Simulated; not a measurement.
# Br₃HOTi: single points with varied inputs

How do the results and run time of Br₃HOTi respond when the settings are drawn wide?

The runs use an electronic-structure code, Gaussian basis; the settings change from run to run.

## (1) The geometry

The geometry comes from an earlier relaxation with PBE0-D4 in a triple-zeta def2 set; it is a stationary point.

SMILES `[OH][Ti]([Br])([Br])[Br]`, 6 atoms, charge 0, spin multiplicity 1.

Atoms are counted from 1 here; the program's logs count them from 0.

Bond lengths: O1–Ti2 1.741 Å, O1–H6 0.958 Å, Ti2–Br3 2.334 Å, Ti2–Br4 2.333 Å, Ti2–Br5 2.333 Å. Angles: Ti2–O1–H6 149.5°, O1–Ti2–Br3 109.7°, O1–Ti2–Br4 109.1°, O1–Ti2–Br5 109.1°, Br3–Ti2–Br4 110.2°, Br3–Ti2–Br5 110.2°, Br4–Ti2–Br5 108.6°.

## (2) RPBE/aug-cc-pVTZ

This run has charge +1, multiplicity 2, restricted open-shell orbitals, finite nuclei, D4 dispersion, relativity set to scalar.

in.yaml

```yaml
crystal:
  periodic: [false, false, false]
  atoms:
    - {symbol: O, position_ang: [-0.645070, 0.430747, 1.163552]}
    - {symbol: Ti, position_ang: [0.229785, -0.170180, -0.216211]}
    - {symbol: Br, position_ang: [1.987518, -1.529167, 0.499374]}
    - {symbol: Br, position_ang: [-1.226345, -1.387477, -1.572847]}
    - {symbol: Br, position_ang: [1.056757, 1.634761, -1.441283]}
    - {symbol: H, position_ang: [-1.360547, 0.957315, 1.521214]}
basis:
  gaussian: {orbitals: aug-cc-pVTZ, nuclear_model: gaussian}
total_charge: 1
magnetization: {spin_polarized: false, initial_magnetization: 1}
hamiltonian: {xc: {name: RPBE}, dispersion: d4, pseudopotentials: {relativity: scalar}}
output: {forces: true}
```

On the command line:

```
$ dft run in.yaml --threads 4 --pin off --events-out ev --progress --plain --max-ram 11315MiB
```

Standard output (excerpt; [...] marks lines left out):

```text
Functional definition: RPBE
  name "RPBE"
  cite "Hammer, Hansen & Nørskov, Phys. Rev. B 59, 7413 (1999) doi:10.1103/PhysRevB.59.7413"
  cite "Perdew, Burke & Ernzerhof, Phys. Rev. Lett. 77, 3865 (1996) doi:10.1103/PhysRevLett.77.3865"
[...]
2131 factors; their error is unknown
[...]
mean field -237424.55046848 eV, -8725.1912975762 hartree, gradient 3.0e-6 eV, S^2 0.750000; 16 other end points of the search recorded, 0 dependent functions left out
[...]
reference -237424.55056155 eV, -8725.1913009965 hartree; 68, 67 occupied and 271, 272 virtual orbitals, 2131 factors
Total energy: -237425.17826102 eV, -8725.2143685266 hartree
Relativity: scalar
Atom 0 at    -0.645070     0.430747     1.163552 Å, force     0.645486    -0.448706    -0.901028 eV/Å
Atom 1 at     0.229785    -0.170180    -0.216211 Å, force    -0.329641     0.228221     0.496191 eV/Å
Atom 2 at     1.987518    -1.529167     0.499374 Å, force    -0.012331     0.010527    -0.030395 eV/Å
Atom 3 at    -1.226345    -1.387477    -1.572847 Å, force     0.120704     0.049281    -0.000185 eV/Å
Atom 4 at     1.056757     1.634761    -1.441283 Å, force    -0.014420    -0.129947    -0.007835 eV/Å
Atom 5 at    -1.360547     0.957315     1.521214 Å, force    -0.409798     0.290625     0.443252 eV/Å
Dipole moment:    -0.310670     0.224170     0.253044 e Å
```

It took 2.8 min on 4 threads of Arm Neoverse V2, shared host; peak memory 2.4 GiB.

Largest force 1.196 eV/Å.

## (3) wB97X/cc-pVDZ

This run has unrestricted orbitals, a grid of angular degree 11.

Edit in.yaml of step 2 so:

```diff
@@ -10,6 +10,5 @@
 basis:
-  gaussian: {orbitals: aug-cc-pVTZ, nuclear_model: gaussian}
-total_charge: 1
-magnetization: {spin_polarized: false, initial_magnetization: 1}
-hamiltonian: {xc: {name: RPBE}, dispersion: d4, pseudopotentials: {relativity: scalar}}
+  gaussian: {orbitals: cc-pVDZ, final_grid: {core_spheres: 5, valence_spheres: 4, degree: 11}}
+magnetization: {spin_polarized: true, initial_magnetization: 0}
+hamiltonian: {xc: {name: wB97X}}
 output: {forces: true}
```

The command is unchanged.

Standard output (excerpt; [...] marks lines left out):

```text
Functional definition: wB97X
  name "wB97X"
  cite "Chai & Head-Gordon, J. Chem. Phys. 128, 084106 (2008) doi:10.1063/1.2834918"
  cite "Becke, J. Chem. Phys. 107, 8554 (1997) doi:10.1063/1.475007"
[...]
  # The coefficients of nought are those of the uniform gas.
[...]
      + exact_x_lr(omega)
[...]
      + integral(e_c_pw_opposite_spin*poly(b97_u_opposite, 1, cos1, cos2, cos3, cos4))
1579 factors; integrals over basis functions are off by at most 1.0e-3 eV
303 factors; integrals over basis functions are off by at most 2.4e-5 eV
[...]
mean field -235324.18375609 eV, -8648.0042445756 hartree, gradient 8.3e-5 eV, S^2 0.000000; 0 other end points of the search recorded, 0 dependent functions left out
[...]
reference -235324.18368768 eV, -8648.0042420617 hartree; 68, 68 occupied and 75, 75 virtual orbitals, 1579 factors
Total energy: -235324.18368768 eV, -8648.0042420617 hartree
Atom 0 at    -0.645070     0.430747     1.163552 Å, force     0.430545    -0.308478    -0.415003 eV/Å
Atom 1 at     0.229785    -0.170180    -0.216211 Å, force    -0.108769     0.074006     0.186606 eV/Å
Atom 2 at     1.987518    -1.529167     0.499374 Å, force     0.041560    -0.034068     0.062947 eV/Å
Atom 3 at    -1.226345    -1.387477    -1.572847 Å, force    -0.011014     0.073038     0.017194 eV/Å
Atom 4 at     1.056757     1.634761    -1.441283 Å, force    -0.074076    -0.010132     0.013718 eV/Å
Atom 5 at    -1.360547     0.957315     1.521214 Å, force    -0.278244     0.205635     0.134538 eV/Å
Dipole moment:    -0.376965     0.271644     0.317329 e Å
```

It took 8.5 s on 4 threads of Arm Neoverse V2, shared host; peak memory 1 GiB.

Largest force 0.673 eV/Å, dipole 2.70 D, ⟨S²⟩ 0.000.

## (4) HSE06/def2-SVP

This run has multiplicity 3.

Edit in.yaml of step 3 so:

```diff
@@ -10,5 +10,4 @@
 basis:
-  gaussian: {orbitals: cc-pVDZ, final_grid: {core_spheres: 5, valence_spheres: 4, degree: 11}}
-magnetization: {spin_polarized: true, initial_magnetization: 0}
-hamiltonian: {xc: {name: wB97X}}
-output: {forces: true}
+  gaussian: {orbitals: def2-SVP}
+magnetization: {spin_polarized: true, initial_magnetization: 2}
+hamiltonian: {xc: {name: HSE06}}
```

Same command.

Standard output (excerpt; [...] marks lines left out):

```text
Functional definition: HSE06
  name "HSE06"
  cite "Heyd, Scuseria & Ernzerhof, J. Chem. Phys. 118, 8207 (2003) doi:10.1063/1.1564060"
  cite "Krukau, Vydrov, Izmaylov & Scuseria, J. Chem. Phys. 125, 224106 (2006) doi:10.1063/1.2404663"
  cite "Heyd & Scuseria, J. Chem. Phys. 120, 7274 (2004) doi:10.1063/1.1668634"
  cite "Ernzerhof & Perdew, J. Chem. Phys. 109, 3313 (1998) doi:10.1063/1.476928"
  cite "Perdew, Burke & Ernzerhof, Phys. Rev. Lett. 77, 3865 (1996) doi:10.1103/PhysRevLett.77.3865"
  parent pbe
[...]
  # The whole range is PBE's own exchange, as in plane waves. The composition of these papers is wPBEh.
[...]
1440 factors; integrals over basis functions are off by at most 7.9e-4 eV
87 factors; integrals over basis functions are off by at most 4.3e-7 eV
[...]
mean field -235259.50478156 eV, -8645.6273361026 hartree, gradient 1.8e-6 eV, S^2 2.005766; 10 other end points of the search recorded, 0 dependent functions left out
reference -235259.50486167 eV, -8645.6273390465 hartree; 69, 67 occupied and 77, 79 virtual orbitals, 1440 factors
Total energy: -235259.50486167 eV, -8645.6273390465 hartree
```

It took 37 s on 4 threads of Arm Neoverse V2, shared host; peak memory 1.1 GiB.

⟨S²⟩ 2.006.

## (5) r2SCANh/aug-cc-pVTZ

Options: charge -1, multiplicity 2, atoms shaken by 0.03 Å, the search for lower states set to full.

in.yaml

```yaml
crystal:
  periodic: [false, false, false]
  atoms:
    - {symbol: O, position_ang: [-0.645986, 0.399218, 1.160059]}
    - {symbol: Ti, position_ang: [0.246508, -0.184189, -0.235855]}
    - {symbol: Br, position_ang: [1.982471, -1.537455, 0.495171]}
    - {symbol: Br, position_ang: [-1.202637, -1.436550, -1.558293]}
    - {symbol: Br, position_ang: [1.043515, 1.694972, -1.433298]}
    - {symbol: H, position_ang: [-1.336516, 1.013707, 1.505492]}
basis:
  gaussian: {orbitals: aug-cc-pVTZ}
total_charge: -1
magnetization: {spin_polarized: true, initial_magnetization: 1}
hamiltonian: {xc: {name: r2SCANh}}
scf: {lower_state_search: full}
output: {forces: true}
```

Same command.

Standard output (excerpt; [...] marks lines left out):

```text
Functional definition: r2SCANh
  name "r2SCANh"
  cite "Bursch, Neugebauer, Ehlert & Grimme, J. Chem. Phys. 156, 134105 (2022) doi:10.1063/5.0086040"
  cite "Furness, Kaplan, Ning, Perdew & Sun, J. Phys. Chem. Lett. 11, 8208 (2020) doi:10.1021/acs.jpclett.0c02405"
  cite "Furness, Kaplan, Ning, Perdew & Sun, J. Phys. Chem. Lett. 11, 9248 (2020) doi:10.1021/acs.jpclett.0c03077"
  parent r2scan
[...]
2175 factors; their error is unknown
[...]
mean field -235328.66125186 eV, -8648.1687895102 hartree, gradient 8.0e-6 eV, S^2 0.754477; 12 other end points of the search recorded, 0 dependent functions left out
[...]
reference -235328.66129170 eV, -8648.1687909745 hartree; 69, 68 occupied and 270, 271 virtual orbitals, 2175 factors
Total energy: -235328.66129170 eV, -8648.1687909745 hartree
Atom 0 at    -0.645986     0.399218     1.160059 Å, force    -2.105720     1.591106     2.194666 eV/Å
Atom 1 at     0.246508    -0.184189    -0.235855 Å, force     0.311017     0.409390     0.048833 eV/Å
Atom 2 at     1.982471    -1.537455     0.495171 Å, force     1.513563    -1.136787     0.477186 eV/Å
Atom 3 at    -1.202637    -1.436550    -1.558293 Å, force    -1.259832    -1.004578    -1.176512 eV/Å
Atom 4 at     1.043515     1.694972    -1.433298 Å, force     0.462588     1.101994    -0.782355 eV/Å
Atom 5 at    -1.336516     1.013707     1.505492 Å, force     1.078384    -0.961125    -0.761817 eV/Å
Dipole moment:    -0.182907     0.145922     0.258961 e Å
```

Run time: 7.6 min. Hardware: 4 threads of Arm Neoverse V2, shared host; peak memory 4.5 GiB.

Largest force 3.433 eV/Å, ⟨S²⟩ 0.754.

## (6) RPA/cc-pVTZ-DK

This run has multiplicity 3, atoms shaken by 0.15 Å, finite nuclei, correlated electrons set to all.

in.yaml

```yaml
crystal:
  periodic: [false, false, false]
  atoms:
    - {symbol: O, position_ang: [-0.577140, 0.527479, 1.176640]}
    - {symbol: Ti, position_ang: [0.267185, -0.140034, -0.310552]}
    - {symbol: Br, position_ang: [2.113050, -1.422684, 0.628212]}
    - {symbol: Br, position_ang: [-1.014146, -1.407346, -1.434941]}
    - {symbol: Br, position_ang: [0.956022, 1.518865, -1.559505]}
    - {symbol: H, position_ang: [-1.229660, 1.093624, 1.299433]}
basis:
  gaussian: {orbitals: cc-pVTZ-DK, nuclear_model: gaussian}
magnetization: {spin_polarized: true, initial_magnetization: 2}
hamiltonian: {xc: {name: HSE06}}
correlation: {method: rpa, electrons: all}
```

The command is unchanged.

Standard output (excerpt; [...] marks lines left out):

```text
Functional definition: HSE06
  name "HSE06"
  cite "Heyd, Scuseria & Ernzerhof, J. Chem. Phys. 118, 8207 (2003) doi:10.1063/1.1564060"
  cite "Krukau, Vydrov, Izmaylov & Scuseria, J. Chem. Phys. 125, 224106 (2006) doi:10.1063/1.2404663"
  cite "Heyd & Scuseria, J. Chem. Phys. 120, 7274 (2004) doi:10.1063/1.1668634"
  cite "Ernzerhof & Perdew, J. Chem. Phys. 109, 3313 (1998) doi:10.1063/1.476928"
  cite "Perdew, Burke & Ernzerhof, Phys. Rev. Lett. 77, 3865 (1996) doi:10.1103/PhysRevLett.77.3865"
  parent pbe
[...]
  # The whole range is PBE's own exchange, as in plane waves. The composition of these papers is wPBEh.
[...]
1642 factors; integrals over basis functions are off by at most 8.1e-4 eV
101 factors; integrals over basis functions are off by at most 1.3e-6 eV
[...]
mean field -238030.58267201 eV, -8747.4625702725 hartree, gradient 1.9e-6 eV, S^2 2.006799; 12 other end points of the search recorded, 0 dependent functions left out
reference -237871.52473832 eV, -8741.6172990229 hartree; 69, 67 occupied and 172, 174 virtual orbitals, 1642 factors
Total energy: -237929.52145232 eV, -8743.7486389507 hartree
Relativity: scalar
```

Wall time 3.9 min (4 threads of Arm Neoverse V2, shared host); peak memory 2.2 GiB.

⟨S²⟩ 2.007.

## (7) B97M-V/6-31G*

Set apart from the defaults: unrestricted orbitals.

in.yaml

```yaml
crystal:
  periodic: [false, false, false]
  atoms:
    - {symbol: O, position_ang: [-0.645070, 0.430747, 1.163552]}
    - {symbol: Ti, position_ang: [0.229785, -0.170180, -0.216211]}
    - {symbol: Br, position_ang: [1.987518, -1.529167, 0.499374]}
    - {symbol: Br, position_ang: [-1.226345, -1.387477, -1.572847]}
    - {symbol: Br, position_ang: [1.056757, 1.634761, -1.441283]}
    - {symbol: H, position_ang: [-1.360547, 0.957315, 1.521214]}
basis:
  gaussian: {orbitals: "6-31G*"}
magnetization: {spin_polarized: true, initial_magnetization: 0}
hamiltonian: {xc: {name: B97M-V}}
output: {forces: true}
```

The command is unchanged.

Standard output (excerpt; [...] marks lines left out):

```text
Functional definition: B97M-V
  name "B97M-V"
  cite "Mardirossian & Head-Gordon, J. Chem. Phys. 142, 074111 (2015) doi:10.1063/1.4907719"
  cite "Becke, J. Chem. Phys. 107, 8554 (1997) doi:10.1063/1.475007"
  cite "Vydrov & Van Voorhis, J. Chem. Phys. 133, 244103 (2010) doi:10.1063/1.3521275"
  # Of w^i u^j: cxij and so on, Table III.
[...]
  gx(w, u) = cx00 + cx01*u + cx02*u^2 + (cx10 + cx11*u)*w
  gss(w, u) = css00 + css02*u^2 + css10*w + (css32*w^3 + css42*w^4)*u^2
  gos(w, u) = cos00 + cos01*u + cos03*u^3 + cos10*w + cos32*w^3*u^2
[...]
      + integral(e_c_pw_mod_opposite_spin*gos(b97_w_opposite, b97_u_opposite)) + vv10(b, c)
1647 factors; their error is unknown
[...]
mean field -235253.48373413 eV, -8645.4060666907 hartree, gradient 1.2e-5 eV, S^2 0.000000; 0 other end points of the search recorded, 0 dependent functions left out
[...]
reference -235253.48382466 eV, -8645.4060700178 hartree; 68, 68 occupied and 90, 90 virtual orbitals, 1647 factors
Total energy: -235253.48382466 eV, -8645.4060700178 hartree
Atom 0 at    -0.645070     0.430747     1.163552 Å, force     0.212866    -0.160184    -0.027887 eV/Å
Atom 1 at     0.229785    -0.170180    -0.216211 Å, force    -0.079687     0.056614     0.084556 eV/Å
Atom 2 at     1.987518    -1.529167     0.499374 Å, force     0.121293    -0.094570     0.067694 eV/Å
Atom 3 at    -1.226345    -1.387477    -1.572847 Å, force    -0.115106    -0.089592    -0.095710 eV/Å
Atom 4 at     1.056757     1.634761    -1.441283 Å, force     0.058526     0.140213    -0.085707 eV/Å
Atom 5 at    -1.360547     0.957315     1.521214 Å, force    -0.197890     0.147519     0.057054 eV/Å
Dipole moment:    -0.393507     0.283429     0.334261 e Å
```

Run time: 21 s. Hardware: 4 threads of Arm Neoverse V2, shared host; peak memory 0.6 GiB.

Largest force 0.268 eV/Å, dipole 2.83 D, ⟨S²⟩ 0.000.

## (8) wB97M-V/def2-mTZVP

Set apart from the defaults: charge +1, multiplicity 2, a point charge of 2.00 e beside it.

Edit in.yaml of step 7 so:

```diff
@@ -10,5 +10,6 @@
 basis:
-  gaussian: {orbitals: "6-31G*"}
-magnetization: {spin_polarized: true, initial_magnetization: 0}
-hamiltonian: {xc: {name: B97M-V}}
+  gaussian: {orbitals: def2-mTZVP, point_charges: [{charge: 2.00, position_ang: [5.159, -0.214, -0.025]}]}
+total_charge: 1
+magnetization: {spin_polarized: true, initial_magnetization: 1}
+hamiltonian: {xc: {name: wB97M-V}}
 output: {forces: true}
```

Same command.

Standard output (excerpt; [...] marks lines left out):

```text
Functional definition: wB97M-V
  name "wB97M-V"
  cite "Mardirossian & Head-Gordon, J. Chem. Phys. 144, 214110 (2016) doi:10.1063/1.4952647"
  cite "Becke, J. Chem. Phys. 107, 8554 (1997) doi:10.1063/1.475007"
  cite "Vydrov & Van Voorhis, J. Chem. Phys. 133, 244103 (2010) doi:10.1063/1.3521275"
  # Of w^i u^j: cxij and so on, Table III.
[...]
  gx(w, u) = 1 - cx + cx01*u + cx10*w
  gss(w, u) = css00 + css04*u^4 + css10*w + css20*w^2 + css43*w^4*u^3
  gos(w, u) = cos00 + cos10*w + (cos20 + cos21*u)*w^2 + (cos60 + cos61*u)*w^6
[...]
      + integral(e_c_pw_mod_opposite_spin*gos(b97_w_opposite, b97_u_opposite)) + vv10(b, c)
1543 factors; integrals over basis functions are off by at most 9.9e-4 eV
367 factors; integrals over basis functions are off by at most 9.2e-6 eV
[...]
mean field -235296.09296295 eV, -8646.9719269683 hartree, gradient 2.9e-6 eV, S^2 0.773893; 6 other end points of the search recorded, 0 dependent functions left out
[...]
reference -235296.09302425 eV, -8646.9719292210 hartree; 68, 67 occupied and 100, 101 virtual orbitals, 1543 factors
Total energy: -235296.09302425 eV, -8646.9719292210 hartree
Atom 0 at    -0.645070     0.430747     1.163552 Å, force     1.286110    -1.260723    -1.605588 eV/Å
Atom 1 at     0.229785    -0.170180    -0.216211 Å, force     0.066553     2.407554     2.025841 eV/Å
Atom 2 at     1.987518    -1.529167     0.499374 Å, force     1.120400    -0.131062     0.081180 eV/Å
Atom 3 at    -1.226345    -1.387477    -1.572847 Å, force    -1.221682    -0.825960    -1.206061 eV/Å
Atom 4 at     1.056757     1.634761    -1.441283 Å, force    -0.403729    -0.542830     0.043209 eV/Å
Atom 5 at    -1.360547     0.957315     1.521214 Å, force    -0.748922     0.643893     0.489508 eV/Å
Dipole moment:    -2.144683     0.160478    -0.270376 e Å
```

It took 70 s on 4 threads of Arm Neoverse V2, shared host; peak memory 1.7 GiB.

Largest force 3.147 eV/Å, ⟨S²⟩ 0.774.

## (9) wPBEh/6-31G

Set apart from the defaults: a point charge of 1.00 e beside it.

Edit in.yaml of step 8 so:

```diff
@@ -10,6 +10,3 @@
 basis:
-  gaussian: {orbitals: def2-mTZVP, point_charges: [{charge: 2.00, position_ang: [5.159, -0.214, -0.025]}]}
-total_charge: 1
-magnetization: {spin_polarized: true, initial_magnetization: 1}
-hamiltonian: {xc: {name: wB97M-V}}
-output: {forces: true}
+  gaussian: {orbitals: 6-31G, point_charges: [{charge: 1.00, position_ang: [6.185, -0.925, -0.988]}]}
+hamiltonian: {xc: {name: wPBEh}}
```

Launched as before.

Standard output (excerpt; [...] marks lines left out):

```text
Functional definition: wPBEh
  name "wPBEh"
  cite "Heyd, Scuseria & Ernzerhof, J. Chem. Phys. 118, 8207 (2003) doi:10.1063/1.1564060"
  cite "Krukau, Vydrov, Izmaylov & Scuseria, J. Chem. Phys. 125, 224106 (2006) doi:10.1063/1.2404663"
  cite "Heyd & Scuseria, J. Chem. Phys. 120, 7274 (2004) doi:10.1063/1.1668634"
  cite "Ernzerhof & Perdew, J. Chem. Phys. 109, 3313 (1998) doi:10.1063/1.476928"
  cite "Perdew, Burke & Ernzerhof, Phys. Rev. Lett. 77, 3865 (1996) doi:10.1103/PhysRevLett.77.3865"
  parent pbe
[...]
1288 factors; integrals over basis functions are off by at most 3.8e-4 eV
92 factors; integrals over basis functions are off by at most 1.8e-6 eV
[...]
mean field -235259.84870449 eV, -8645.6399750373 hartree, gradient 3.0e-5 eV, S^2 0.000000; 0 other end points of the search recorded, 0 dependent functions left out
reference -235259.84876948 eV, -8645.6399774254 hartree; 68, 68 occupied and 59, 59 virtual orbitals, 1288 factors
Total energy: -235259.84876948 eV, -8645.6399774254 hartree
```

Run time: 2.8 s. Hardware: 4 threads of Arm Neoverse V2, shared host.

## (10) The runs in one table

| level | charge | multiplicity | geometry | functions | energy (eV) | time |
| --- | --- | --- | --- | --- | --- | --- |
| RPBE/aug-cc-pVTZ | 1 | 2 | relaxed | 339 | -237425.178 | 2.8 min |
| wB97X/cc-pVDZ | 0 | 1 | relaxed | 143 | -235324.184 | 8.5 s |
| HSE06/def2-SVP | 0 | 3 | relaxed | 146 | -235259.505 | 37 s |
| r2SCANh/aug-cc-pVTZ | -1 | 2 | shaken | 339 | -235328.661 | 7.6 min |
| RPA/cc-pVTZ-DK | 0 | 3 | shaken | 241 | -237929.521 | 3.9 min |
| B97M-V/6-31G* | 0 | 1 | relaxed | 158 | -235253.484 | 21 s |
| wB97M-V/def2-mTZVP | 1 | 2 | relaxed, point charge | 168 | -235296.093 | 70 s |
| wPBEh/6-31G | 0 | 1 | relaxed, point charge | 127 | -235259.849 | 2.8 s |

## (11) Results

| quantity | value |
| --- | --- |
| runs | 8 |
| quickest | wPBEh/6-31G, 2.8 s |
| slowest | r2SCANh/aug-cc-pVTZ, 7.6 min |
| spread of total energies, same state and geometry | 70.7 eV |
| dipole, same state and geometry | 2.70 to 2.83 D |

**Reading.** r2SCANh/aug-cc-pVTZ took 162 times as long as wPBEh/6-31G. The jobs differ in tasks and options as well as level. Total energies at one charge and spin differ by 71 eV between levels, so only differences within one level mean anything. At the PBE0-D4/def2-TZVP geometry and in the same state, the sound runs without point charges leave forces up to 0.67 eV/Å (wB97X/cc-pVDZ).
